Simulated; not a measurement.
# BFH6Si2: inputs that go wrong

Aim: try 3 inputs for BFH6Si2 as typed, read how each ends, and find what has to change.

The runs use an electronic-structure code, Gaussian basis; the settings change from run to run.

### Step 1. The molecule

An earlier PBE0-D4 in a triple-zeta def2 set relaxation fixed the geometry.

SMILES `FB[SiH2][SiH3]`, 10 atoms, charge 0, spin multiplicity 1.

Atoms are counted from 1 here; the program's logs count them from 0.

Bond lengths: F1–B2 1.322 Å, B2–Si3 2.027 Å, B2–H5 1.203 Å, Si3–Si4 2.347 Å, Si3–H6 1.489 Å, Si3–H7 1.490 Å, Si4–H8 1.488 Å, Si4–H9 1.487 Å, Si4–H10 1.487 Å. Angles: F1–B2–Si3 120.3°, F1–B2–H5 116.3°, Si3–B2–H5 123.3°, B2–Si3–Si4 107.7°, B2–Si3–H6 112.9°, B2–Si3–H7 110.2°, Si4–Si3–H6 108.9°, Si4–Si3–H7 107.9°, H6–Si3–H7 109.2°, Si3–Si4–H8 110.0°, Si3–Si4–H9 110.7°, Si3–Si4–H10 110.0°, H8–Si4–H9 108.7°, H8–Si4–H10 108.5°, H9–Si4–H10 108.8°.

### Step 2. Input 1

Input file in.yaml:

```yaml
crystal:
  periodic: [false, false, false]
  atoms:
    - {symbol: F, position_ang: [-2.163503, 0.958122, -1.543064]}
    - {symbol: B, position_ang: [-0.874451, 0.671997, -1.603946]}
    - {symbol: Si, position_ang: [0.304438, 0.908490, 0.028539]}
    - {symbol: Si, position_ang: [0.439168, -1.166360, 1.116794]}
    - {symbol: H, position_ang: [-0.476239, 0.226611, -2.648041]}
    - {symbol: H, position_ang: [-0.226203, 1.920483, 0.983775]}
    - {symbol: H, position_ang: [1.681602, 1.299621, -0.384681]}
    - {symbol: H, position_ang: [0.968509, -2.196705, 0.183321]}
    - {symbol: H, position_ang: [1.340844, -1.082455, 2.296481]}
    - {symbol: H, position_ang: [-0.911065, -1.591103, 1.573723]}
basis:
  gaussian: {orbitals: LANL2DZ}
hamiltonian: {xc: {name: wB97X-V}}
accuracy: high
output: {forces: true}
```

On the command line:

```
$ dft run in.yaml --threads 2 --pin off --events-out ev --progress --plain --max-ram 4352MiB
```

The program printed:

```text
Error: <dir> can't be read: No such file or directory (os error 2)
```

Run time: 0.05 s. Hardware: 2 threads of Arm Neoverse V1, shared host.

What is wrong: Nothing was computed: the input was turned down at the start. It says: «<dir> can't be read: No such file or directory (os error 2)» No basis of that name is known. The cure: name a listed orbital basis.

### Step 3. Input 2

Input file in.yaml:

```yaml
crystal:
  periodic: [false, false, false]
  atoms:
    - {symbol: F, position_ang: [-2.163503, 0.958122, -1.543064]}
    - {symbol: B, position_ang: [-0.874451, 0.671997, -1.603946]}
    - {symbol: Si, position_ang: [0.304438, 0.908490, 0.028539]}
    - {symbol: Si, position_ang: [0.439168, -1.166360, 1.116794]}
    - {symbol: H, position_ang: [-0.476239, 0.226611, -2.648041]}
    - {symbol: H, position_ang: [-0.226203, 1.920483, 0.983775]}
    - {symbol: H, position_ang: [1.681602, 1.299621, -0.384681]}
    - {symbol: H, position_ang: [0.968509, -2.196705, 0.183321]}
    - {symbol: H, position_ang: [1.340844, -1.082455, 2.296481]}
    - {symbol: H, position_ang: [-0.911065, -1.591103, 1.573723]}
basis:
  gaussian: {orbitals: aug-cc-pVTZ}
magnetization: {spin_polarized: true, initial_magnetization: 8}
hamiltonian: {xc: {name: r2SCANh}}
output: {forces: true}
```

Launched as before.

The program printed:

```text
Functional definition: r2SCANh
  name "r2SCANh"
  cite "Bursch, Neugebauer, Ehlert & Grimme, J. Chem. Phys. 156, 134105 (2022) doi:10.1063/5.0086040"
  cite "Furness, Kaplan, Ning, Perdew & Sun, J. Phys. Chem. Lett. 11, 8208 (2020) doi:10.1021/acs.jpclett.0c02405"
  cite "Furness, Kaplan, Ning, Perdew & Sun, J. Phys. Chem. Lett. 11, 9248 (2020) doi:10.1021/acs.jpclett.0c03077"
  parent r2scan
  parameter a = 0.1
  parameter k0 = 0.174
  parameter k1 = 0.065
  parameter a1 = 4.9479
  exchange = (1 - a)*r2scan_x(k0 = k0, k1 = k1, a1 = a1) + a*exact_x
  correlation = r2scan_c
1493 factors; their error is unknown
mean field evaluation 1: about -19215.1902 eV, gradient 2.5e1 eV
mean field evaluation 2: about -19167.0737 eV, gradient 6.4e1 eV
mean field evaluation 4: about -19217.1957 eV, gradient 1.8e1 eV
mean field evaluation 8: about -19220.6662 eV, gradient 1.7e0 eV
mean field evaluation 16: about -19220.8451 eV, gradient 6.3e-2 eV
mean field evaluation 32: about -19220.8507 eV, gradient 9.0e-1 eV
Error: SIGTERM received: run cancelled behind 51 evaluations of the mean field
```

It took 91 s on 2 threads of Arm Neoverse V1, shared host.

Diagnosis: Time ran out. The spin is set far too high for this molecule. It asks for 8 unpaired electrons; the ground state has 0. Cure: set initial_magnetization back to that of the ground state.

### Step 4. Input 3

Input file in.yaml:

```yaml
crystal:
  periodic: [false, false, false]
  atoms:
    - {symbol: F, position_ang: [-2.195469, 0.993965, -1.680137]}
    - {symbol: B, position_ang: [-0.819211, 0.707943, -1.804131]}
    - {symbol: Si, position_ang: [0.305762, 0.722765, 0.147829]}
    - {symbol: Si, position_ang: [0.523053, -1.272761, 1.059679]}
    - {symbol: H, position_ang: [-0.463481, 0.331059, -2.591507]}
    - {symbol: H, position_ang: [-0.181611, 1.969024, 1.070853]}
    - {symbol: H, position_ang: [1.878427, 1.198344, -0.336828]}
    - {symbol: H, position_ang: [0.724806, -2.382219, 0.174201]}
    - {symbol: H, position_ang: [1.314390, -1.027846, 2.211731]}
    - {symbol: H, position_ang: [-0.931120, -1.835589, 1.554157]}
basis:
  gaussian: {orbitals: def2-TZVP}
hamiltonian: {xc: {name: PBE0-DH}}
relax: {f_tol: 0.0001, max_steps: 1}
```

Same command.

The program printed:

```text
Functional definition: PBE0-DH
  name "PBE0-DH"
  cite "Brémond & Adamo, J. Chem. Phys. 135, 024106 (2011) doi:10.1063/1.3604569"
  cite "Perdew, Burke & Ernzerhof, Phys. Rev. Lett. 77, 3865 (1996) doi:10.1103/PhysRevLett.77.3865"
  parameter a = 1/2
  parameter c = 1/8
  exchange = (1 - a)*pbe_x + a*exact_x
  correlation = (1 - c)*pbe_c + c*(mp2_os + mp2_ss)
1252 factors; integrals over basis functions are off by at most 4.0e-4 eV
mean field evaluation 1: about -19230.6464 eV, gradient 2.5e1 eV
mean field evaluation 2: about -19230.8022 eV, gradient 2.5e1 eV
mean field evaluation 4: about -19231.9487 eV, gradient 2.4e0 eV
mean field evaluation 8: about -19231.9664 eV, gradient 3.0e-2 eV
mean field evaluation 16: about -19231.9664 eV, gradient 1.8e-5 eV
mean field -19231.96644692 eV, -706.7617310292 hartree, gradient 4.6e-6 eV, S^2 0.000000; 0 other end points of the search recorded, 0 dependent functions left out
12 core orbitals not correlated: weight in the atoms' cores, before any rotation towards them, 1.000 or more for the frozen orbitals, at most 0.000 for the correlated occupied ones
reference -19231.96647132 eV, -706.7617319258 hartree; 12, 12 occupied and 148, 148 virtual orbitals, 1252 factors
second order -19.74220653 eV of doubles, -0.00000000 eV of singles
the calculation of the forces begins
relax step   1: F+E_penalty+E_count = -19234.43422274 eV  Δ(F+E_penalty+E_count) = +0.000e0 eV  max|allowed force component| = 1.269e1 eV/Å  Δτ_max = 0.0000 Å  (41 SCF iters, accepted)
Error: geometry relaxation did not converge after 1 steps: max|allowed force component| = 1.27e1 eV/Å (threshold 1.0e-4). Raise `relax.max_steps` over both its present limit and 1, loosen `relax.f_tol`, or start from a geometry closer to equilibrium. Where this run's directory can be resumed (`checkpoint.write`), a resume goes on for up to `relax.max_steps` more
```

Wall time 14 s (2 threads of Arm Neoverse V1, shared host); peak memory 0.58 GiB.

**Diagnosis.** It stopped unconverged. The relaxation is allowed too few steps for its threshold. The start was also shaken off the relaxed geometry, so there is far to go. Its coordinates are also moved off the relaxed structure. Fix: raise relax.max_steps.

### Step 5. Summary

```
input                level          ended                                                      cause    time
    1      wB97X-V/LANL2DZ        refused                             no basis of that name is known  0.05 s
    2  r2SCANh/aug-cc-pVTZ        timeout             the spin is set far too high for this molecule    91 s
    3    PBE0-DH/def2-TZVP  not converged  the relaxation is allowed too few steps for its threshold    14 s
```

**Reading.** 1 refused, 1 timeout, 1 not converged. A refusal costs next to no computing time.
